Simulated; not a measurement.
# ScAl3: levels at named points

How do gap and band edges of ScAl3 move from rung to rung, and at what price?

Program: an electronic-structure code. Level of theory: DFT PBEsol, scalar-relativistic, plane waves, PAW. These are calculated values, not measurements.

That is the level of the relaxation; later steps name their own.

1 further run of the same task is left out (set aside as unsound or not needed).

**Experimental background.**

Q: What is the lattice constant?
A: It is 4.103 Å at room temperature, a value quoted from earlier work [1]. Thermal expansion and zero-point motion make it larger than the static-lattice value, by roughly 0.02 Å.

Q: How stiff is the compound?
A: The bulk modulus is 91.5 ± 1.1 GPa at 298 K, quoted from earlier work on polycrystalline material with slightly more than 25% Sc [1].

Q: How does it expand on heating?
A: Dilatometry on a cast ingot homogenized at 1273 K gives a linear coefficient rising from about 1.55 × 10⁻⁵ /K at 400 K to 2.1 × 10⁻⁵ /K at 1173 K, with fluctuations in the data points [1]. Earlier measurements quoted there gave a constant coefficient from 298 to 1173 K [1].

Q: What is the enthalpy of formation?
A: From the elements at 300 K it is −0.451 eV/atom, also quoted from earlier work [1].

Q: What does the low-temperature heat capacity show?
A: A linear fit of C_P/T against T² gives an electronic coefficient of 1.04 mJ/(mol K²), apparently per mole of atoms rather than of formula units and with electron–phonon enhancement included, for a polycrystalline ingot with under 1% Al₂Sc inclusions [2].

Sources

[1] "A Combined Experimental and First-Principles Based Assessment of Finite-Temperature Thermodynamic Properties of Intermetallic Al3Sc" (2021, doi:10.3390/ma14081837)
[2] "Low temperature features in the heat capacity of unary metals and intermetallics for the example of bulk aluminum and Al$_3$Sc" (2017, arXiv:1701.06999)

The runs below aren't set against these values.

## (1) Starting point

The structure is cubic, space group Pm-3m (No. 221). Conventional cell: a = 4.071 Å, b = 4.071 Å, c = 4.071 Å, α = 90.00°, β = 90.00°, γ = 90.00°. Sc (site symmetry m-3m) has 12 Al at 2.88 Å as nearest neighbours. Al (site symmetry 4/mmm) has 4 Sc at 2.88 Å and 8 Al at 2.88 Å as nearest neighbours.

Coordinates:

```xyz
4
Lattice="4.0713 0.0000 0.0000 0.0000 4.0713 0.0000 0.0000 0.0000 4.0713" Properties=species:S:1:pos:R:3 pbc="T T T"
Sc    0.0000    0.0000    0.0000
Al    2.0356    0.0000    2.0356
Al    0.0000    2.0356    2.0356
Al    2.0356    2.0356    0.0000
```

It goes back to an entry of the Materials Project.

This cell was relaxed beforehand with the same method: volume 16.87 Å³/atom, gap on the mesh none (metal).

## (2) Levels with PBEsol

input.yaml reads:

```yaml
crystal:
  lattice:
    - [4.0712986162, 0.0, 0.0]
    - [0.0, 4.0712986162, 0.0]
    - [0.0, 0.0, 4.0712986162]
  atoms:
    - { symbol: Sc, position: [0.0, 0.0, 0.0] }
    - { symbol: Al, position: [0.5, 0.0, 0.5] }
    - { symbol: Al, position: [0.0, 0.5, 0.5] }
    - { symbol: Al, position: [0.5, 0.5, 0.0] }
basis:
  ecutwfc: 420
kpoints:
  mp_grid: { grid: [10, 10, 10] }
  band_path:
    path:
      - [0.0, 0.0, 0.0]
      - [0.0, 0.5, 0.0]
      - [0.5, 0.5, 0.0]
      - [0.5, 0.5, 0.5]
      - [0.0, 0.0, -0.5]
    npoints: 1
hamiltonian:
  xc: pbesol
scf:
  occupations: { method: gaussian, width: 0.1 }
  n_extra_bands: 5
output:
  forces: true
  stress: true
  eigenvalues: true
```

Started as:

```bash
$ dft run input.yaml --threads 2 --pin off --max-ram 5120MiB --backend cpu --events-out ev --progress --plain --runs-dir out
```

What it wrote:

```text
Warning: RAYON_NUM_THREADS=2 ignored (pool sized by the plan → 2); use --threads N
scf.n_extra_bands = 5 over 10 filled bands (N_el = 20.0): the run solves 15 bands
Engine: dft, aarch64-unknown-linux-gnu
Pseudopotentials: kind: paw
Pseudopotential: Sc, paw, valence charge 11, recommended cutoff 420 eV (normal), Sc.paw
Pseudopotential: Al, paw, valence charge 3, recommended cutoff 420 eV (normal), Al.paw
Functional definition: PBEsol
  exchange = pbesol_x
  correlation = pbesol_c
Crystal: 4 atoms, lattice volume = 67.484 Å³
Basis set: ecut = 420 eV, 1357 PW (Γ), exchange–correlation on 60×60×60 points (8 copies of the dense FFT grid, shifted against one another)
Bands: 15, of which v1, the nominal top of the filled ones, is band 10 counted from 1 (9 counted from 0)
Symmetry: 48 space group operations
Space group: Pm-3m (ITA 221), of the structure as read, at distance tolerance 4.1e-5 Å
k-points: 56 of 1000
Non-local potential: Sc, projectors of the file, l = 0: 3, l = 1: 2, l = 2: 3, l = 3: 1
Non-local potential: Al, projectors of the file, l = 0: 2, l = 1: 2, l = 2: 1
PAW form: soft (Blöchl's): semilocal exchange-correlation on the pseudo side does not see the compensation charge
PAW frozen core: Sc, regenerated for the run's functional, and the local potential with it (the file was generated under x = pbe(κ = 0.804, μ = 0.2195149727645171), c = pbe(β = 0.06672455060314922))
PAW frozen core: Al, regenerated for the run's functional, and the local potential with it (the file was generated under x = pbe(κ = 0.804, μ = 0.2195149727645171), c = pbe(β = 0.06672455060314922))
PAW one-centre angular grid: Sc, 590 points (default); XC on 64 Gauss nodes
PAW one-centre angular grid: Al, 110 points (default); XC on 64 Gauss nodes
Initial density: superposition of atomic densities (neutral atoms: chi_scale 0, normalization atom), corrected by the library's trained network
Initial wavefunctions: pseudopotential atomic-orbital guess
Functional: x = pbesol(κ = 0.804, μ = 0.12345679012345678), c = pbesol(β = 0.046)
SCF iter   1: F=—  HF=-3686.913831 eV  |F-HF|=—  |Δ(HF+E_count)|=         —  Δρ=3.24e-3  dr2=1.93e-2  ethr=1.77e-3  ⟨swp⟩=5.4  Hψ=4810  notcnv=0
preconditioner: auto → Kerker (q_TF=auto, 2.228 Å⁻¹)  [metal: Δε(μ)=0.043 eV  Ē_g=5.924 eV  σ=0.100 eV  W_gap=0.23  n_scr=18 (ndim 8)  ℏωp=15.7 eV  f_vac=0.000  D(μ)=1.06/eV (n_scr^D=6)]
SCF iter   2: F=—  HF=-3686.909985 eV  |F-HF|=—  |Δ(HF+E_count)|=   3.85e-3  Δρ=1.99e-3  dr2=5.94e-3  ethr=9.63e-5  ⟨swp⟩=1.0  Hψ=1288  notcnv=0
SCF iter   3: F=—  HF=-3686.908198 eV  |F-HF|=—  |Δ(HF+E_count)|=   1.79e-3  Δρ=4.40e-4  dr2=2.96e-4  ethr=2.97e-5  ⟨swp⟩=2.6  Hψ=1305  notcnv=0
SCF iter   4: F=—  HF=-3686.908125 eV  |F-HF|=—  |Δ(HF+E_count)|=   7.26e-5  Δρ=1.13e-4  dr2=1.01e-5  ethr=1.48e-6  ⟨swp⟩=2.1  Hψ=1097  notcnv=0
SCF iter   5: F=—  HF=-3686.908199 eV  |F-HF|=—  |Δ(HF+E_count)|=   7.39e-5  Δρ=2.47e-5  dr2=2.65e-7  ethr=5.04e-8  ⟨swp⟩=2.1  Hψ=1131  notcnv=0
SCF iter   6: F=-3686.908199 eV  HF=-3686.908199 eV  |F-HF|=2.24e-9  |Δ(HF+E_count)|=   1.27e-9  Δρ=2.96e-6  dr2=5.62e-9  ethr=5.00e-10  ⟨swp⟩=5.9  Hψ=3731  notcnv=0
SCF 1 converged in 6 iterations: F = -3686.908199 eV  dr2 = 5.62e-9
NSCF: frozen V_eff on 5 k-points
SCF converged after 6 iterations
Free energy (F): -3686.908199 eV
Harris-Foulkes:  -3686.908199 eV  (|F-HF|=2.24e-9)
Internal energy: -3686.902623 eV  (E = F + TS)
E sigma→0 (E₀):  -3686.905411 eV
Entropy (-TS):   -0.005576 eV (-1.394 meV/atom)
Fermi energy:    9.316936 eV
--- Per-component energies (eV) ---
  E_band       = -122.594774
  E_kinetic    = 333.959830
  E_local      = -1002.812107  (includes V_loc(G=0)·N_el)
  E_nonlocal   = 116.246424
  E_hartree    = 388.420799
  E_xc         = -223.413702
  E_vxc        = -218.524638  (∫ρ·V_xc dr)
  E_paw        = -2297.291457  (= ΣΔE_a)
  E_vpaw       = -128.305662  (= ΣTr[D̂ρ^β])
  E_aug_tail   = 0.000001  (compensation charges beyond the density's cutoff)
  E_ewald      = -1002.198853
  E_core_change = 0.186442  (= ΣΔE_core)
  E_smearing   = -0.005576  (= −TS)
  E_closure    = 0.000000  (closes the sum)
  Σ components = -3686.908199   (vs F -3686.908199, Δ=0.00e0)
--- Forces (eV/Å), atoms counted from 1 ---
  atom   1  Sc    -0.00000000     0.00000000    -0.00000000
  atom   2  Al     0.00000000     0.00000000     0.00000000
  atom   3  Al     0.00000000    -0.00000000     0.00000000
  atom   4  Al    -0.00000000    -0.00000000    -0.00000000
  max |Σ_I F_I| component: 2.47e-31 eV/Å
--- Stress (GPa, compression-positive) ---
       -0.021559      -0.000000       0.000000
        0.000000      -0.021559       0.000000
        0.000000       0.000000      -0.021559
  P = ⅓ Tr σ = -0.0216 GPa (-0.216 kbar)
--- Band table (eV; the first three rows and the last of 56) ---
  k-point 0: bands = ["-39.4001", "-18.2048", "-18.2048", "-18.2048", "-0.7719", "6.6660", "6.6660", "7.4959", "7.4959", "7.4959", "10.5238", "10.6104", "10.6104", "10.6104", "14.1924"]
  k-point 1: bands = ["-39.3999", "-18.2082", "-18.2045", "-18.2045", "-0.6789", "5.8964", "6.7383", "7.5060", "7.5060", "8.0105", "10.5565", "10.5565", "10.6401", "10.9164", "13.3629"]
  k-point 2: bands = ["-39.3996", "-18.2170", "-18.2038", "-18.2038", "-0.4027", "4.7389", "6.9483", "7.5302", "7.5302", "8.6373", "10.4441", "10.4441", "10.7207", "11.7285", "12.3048"]
  k-point 55: bands = ["-39.3961", "-18.2303", "-18.2303", "-18.2303", "4.4960", "4.4960", "4.4960", "4.7893", "6.3474", "6.3474", "6.3474", "10.2510", "11.9423", "11.9423", "13.4163"]
```

Run time: 3.7 s. Hardware: 2 threads of Arm Neoverse N1, shared host; peak memory 0.35 GiB.

Levels at named points, in eV from the top of the last band filled by count:

```
point  band 8  band 9  band 10  band 11  band 12  band 13
    Γ   -2.75   -2.75    -2.75     0.28     0.37     0.37
    X   -2.67   -2.45     0.00     0.08     0.08     0.40
    M   -5.33   -1.48    -1.48     0.27     0.44     1.15
    R   -5.45   -3.89    -3.89    -3.89     0.01     1.70
 top*   -2.67   -2.45     0.00     0.08     0.08     0.40
```

* Points where the relaxation's level has its edges, typed into the path; another level's edges can lie beside them.

## (3) Levels with r2SCAN

Edit input.yaml of step 2 so:

```diff
@@ -11,3 +11,3 @@
 basis:
-  ecutwfc: 420
+  ecutwfc: 500
 kpoints:
@@ -23,3 +23,3 @@
 hamiltonian:
-  xc: pbesol
+  xc: r2scan
 scf:
```

Started as:

```bash
$ dft run input.yaml --threads 2 --pin off --max-ram 5120MiB --backend cpu --events-out ev --progress --plain --runs-dir out
```

What it wrote:

```text
Warning: RAYON_NUM_THREADS=2 ignored (pool sized by the plan → 2); use --threads N
scf.n_extra_bands = 5 over 10 filled bands (N_el = 20.0): the run solves 15 bands
[... 2 set-up lines as earlier in the session ...]
Pseudopotential: Sc, paw, valence charge 11, recommended cutoff 500 eV (meta_gga), Sc.paw
Pseudopotential: Al, paw, valence charge 3, recommended cutoff 500 eV (meta_gga), Al.paw
Functional definition: r2SCAN
  parameter k0 = 0.174
  parameter k1 = 0.065
  parameter a1 = 4.9479
  exchange = r2scan_x(k0 = k0, k1 = k1, a1 = a1)
  correlation = r2scan_c
Crystal: 4 atoms, lattice volume = 67.484 Å³
Basis set: ecut = 500 eV, 1743 PW (Γ), exchange–correlation on 120×120×120 points (64 copies of the dense FFT grid, shifted against one another)
Bands: 15, of which v1, the nominal top of the filled ones, is band 10 counted from 1 (9 counted from 0)
[... 2 set-up lines as earlier in the session ...]
k-points: 56 of 1000
[... 3 set-up lines as earlier in the session ...]
PAW frozen core: Sc, regenerated for the run's functional (the file was generated under x = pbe(κ = 0.804, μ = 0.2195149727645171), c = pbe(β = 0.06672455060314922))
PAW frozen core: Al, regenerated for the run's functional (the file was generated under x = pbe(κ = 0.804, μ = 0.2195149727645171), c = pbe(β = 0.06672455060314922))
PAW one-centre angular grid: Sc, 590 points (default); XC on 160 Gauss nodes
PAW one-centre angular grid: Al, 302 points (default); XC on 160 Gauss nodes
[... 2 set-up lines as earlier in the session ...]
Functional: x = r2scan, c = r2scan; τ floored in thin density (d = 2e-4 eV/Å³)
SCF iter   1: F=—  HF=-3763.698716 eV  |F-HF|=—  |Δ(HF+E_count)|=         —  Δρ=6.23e-3  dr2=2.36e-2  dr2_τ=2.31e-2  ethr=1.77e-3  ⟨swp⟩=5.4  Hψ=4911  notcnv=0
preconditioner: auto → Kerker (q_TF=auto, 2.228 Å⁻¹)  [metal: Δε(μ)=0.031 eV  Ē_g=6.417 eV  σ=0.100 eV  W_gap=0.17  n_scr=18 (ndim 8)  ℏωp=15.7 eV  f_vac=0.000  D(μ)=1.04/eV (n_scr^D=6)]
SCF iter   2: F=—  HF=-3763.768722 eV  |F-HF|=—  |Δ(HF+E_count)|=   7.00e-2  Δρ=3.22e-3  dr2=7.94e-3  dr2_τ=1.85e-4  ethr=1.18e-4  ⟨swp⟩=2.0  Hψ=2034  notcnv=0  defer=38
SCF iter   3: F=—  HF=-3763.767375 eV  |F-HF|=—  |Δ(HF+E_count)|=   1.35e-3  Δρ=9.57e-4  dr2=9.03e-4  dr2_τ=3.21e-5  ethr=3.97e-5  ⟨swp⟩=2.1  Hψ=1311  notcnv=0  defer=38
SCF iter   4: F=—  HF=-3763.767217 eV  |F-HF|=—  |Δ(HF+E_count)|=   1.59e-4  Δρ=1.65e-4  dr2=2.38e-5  dr2_τ=4.38e-7  ethr=4.52e-6  ⟨swp⟩=2.8  Hψ=1350  notcnv=0  defer=38
SCF iter   5: F=—  HF=-3763.767223 eV  |F-HF|=—  |Δ(HF+E_count)|=   6.50e-6  Δρ=3.22e-5  dr2=6.97e-7  dr2_τ=3.84e-8  ethr=1.19e-7  ⟨swp⟩=2.0  Hψ=1141  notcnv=0  defer=38
SCF iter   6: F=—  HF=-3763.767225 eV  |F-HF|=—  |Δ(HF+E_count)|=   1.38e-6  Δρ=1.29e-5  dr2=1.46e-7  dr2_τ=3.41e-9  ethr=5.00e-10  ⟨swp⟩=7.2  Hψ=4407  notcnv=0
SCF iter   7: F=-3763.767225 eV  HF=-3763.767225 eV  |F-HF|=3.01e-8  |Δ(HF+E_count)|=   2.56e-7  Δρ=4.55e-6  dr2=2.16e-8  dr2_τ=1.10e-10  ethr=5.00e-10  ⟨swp⟩=4.8  Hψ=3190  notcnv=0
SCF 1 converged in 7 iterations: F = -3763.767225 eV  dr2 = 2.16e-8
NSCF: frozen V_eff on 5 k-points
SCF converged after 7 iterations
Free energy (F): -3763.767225 eV
Harris-Foulkes:  -3763.767225 eV  (|F-HF|=3.01e-8)
Internal energy: -3763.762114 eV  (E = F + TS)
E sigma→0 (E₀):  -3763.764669 eV
Entropy (-TS):   -0.005111 eV (-1.278 meV/atom)
Fermi energy:    9.438387 eV
--- Per-component energies (eV) ---
  E_band       = -135.765550
  E_kinetic    = 334.756025
  E_local      = -997.510454  (includes V_loc(G=0)·N_el)
  E_nonlocal   = 111.864033
  E_hartree    = 386.557157
  E_xc         = -212.358082
  E_vxc        = -237.533501  (∫ρ·V_xc dr)
  E_paw        = -2384.453125  (= ΣΔE_a)
  E_vpaw       = -133.278844  (= ΣTr[D̂ρ^β])
  E_aug_tail   = 0.000002  (compensation charges beyond the density's cutoff)
  E_vtau       = 12.825198  (kinetic-family band-sum trace: ∫τ·v_τ [+ j·A + Jᵃ·Aᵃ] dr)
  E_ewald      = -1002.198853
  E_core_change = -0.418816  (= ΣΔE_core)
  E_smearing   = -0.005111  (= −TS)
  E_closure    = 0.000000  (closes the sum)
  Σ components = -3763.767225   (vs F -3763.767225, Δ=0.00e0)
--- Forces (eV/Å), atoms counted from 1 ---
  atom   1  Sc    -0.00000000     0.00000000     0.00000000
  atom   2  Al     0.00000000    -0.00000000     0.00000000
  atom   3  Al     0.00000000    -0.00000000     0.00000000
  atom   4  Al     0.00000000     0.00000000    -0.00000000
  max |Σ_I F_I| component: 1.50e-30 eV/Å
--- Stress (GPa, compression-positive) ---
        1.004538       0.000000       0.000000
        0.000000       1.004538       0.000000
        0.000000       0.000000       1.004538
  P = ⅓ Tr σ = 1.0045 GPa (10.045 kbar)
--- Band table (eV; the first three rows and the last of 56) ---
  k-point 0: bands = ["-41.6449", "-19.3699", "-19.3699", "-19.3699", "-1.2805", "6.6984", "6.6984", "7.4004", "7.4004", "7.4004", "10.7411", "10.8451", "10.8451", "10.8451", "14.8029"]
  k-point 1: bands = ["-41.6448", "-19.3734", "-19.3696", "-19.3696", "-1.1822", "5.8080", "6.7723", "7.4164", "7.4164", "8.0347", "10.7778", "10.7778", "10.8776", "11.1455", "13.8861"]
  k-point 2: bands = ["-41.6444", "-19.3826", "-19.3688", "-19.3688", "-0.8905", "4.5608", "6.9859", "7.4573", "7.4573", "8.7338", "10.6311", "10.6311", "10.9660", "12.0050", "12.7866"]
  k-point 55: bands = ["-41.6407", "-19.3966", "-19.3966", "-19.3966", "4.4021", "4.4021", "4.4021", "4.5478", "6.1288", "6.1288", "6.1288", "10.5280", "12.3452", "12.3452", "13.8212"]
```

Run time: 9.5 s. Hardware: 2 threads of Arm Neoverse N1, shared host; peak memory 0.47 GiB.

Levels at named points, in eV from the top of the last band filled by count:

```csv
point,band 8,band 9,band 10,band 11,band 12,band 13
Γ,-3.02,-3.02,-3.02,0.32,0.43,0.43
X,-2.86,-2.60,0.00,0.00,0.26,0.35
M,-5.71,-1.57,-1.57,0.21,0.54,1.35
R,-5.87,-4.29,-4.29,-4.29,0.11,1.93
top*,-2.86,-2.60,0.00,0.00,0.26,0.35
```

* Points where the relaxation's level has its edges, typed into the path; another level's edges can lie beside them.

## (4) The ladder

| level | k mesh | gap (eV) | least direct gap (eV) | top at | bottom at | CPU time (s) |
| --- | --- | --- | --- | --- | --- | --- |
| PBEsol | 10×10×10 | 0.00 | 0.00 | X | R | 7.1 |
| r2SCAN | 10×10×10 | 0.00 | 0.00 | X | R | 19 |

Gaps are by band count over the mesh and the named points; a gap of 0 means that the bands overlap or touch.

## (5) Results

| quantity | value |
| --- | --- |
| gap, PBEsol | 0.00 eV |
| gap, r2SCAN | 0.00 eV |

In words: No level opens a gap.
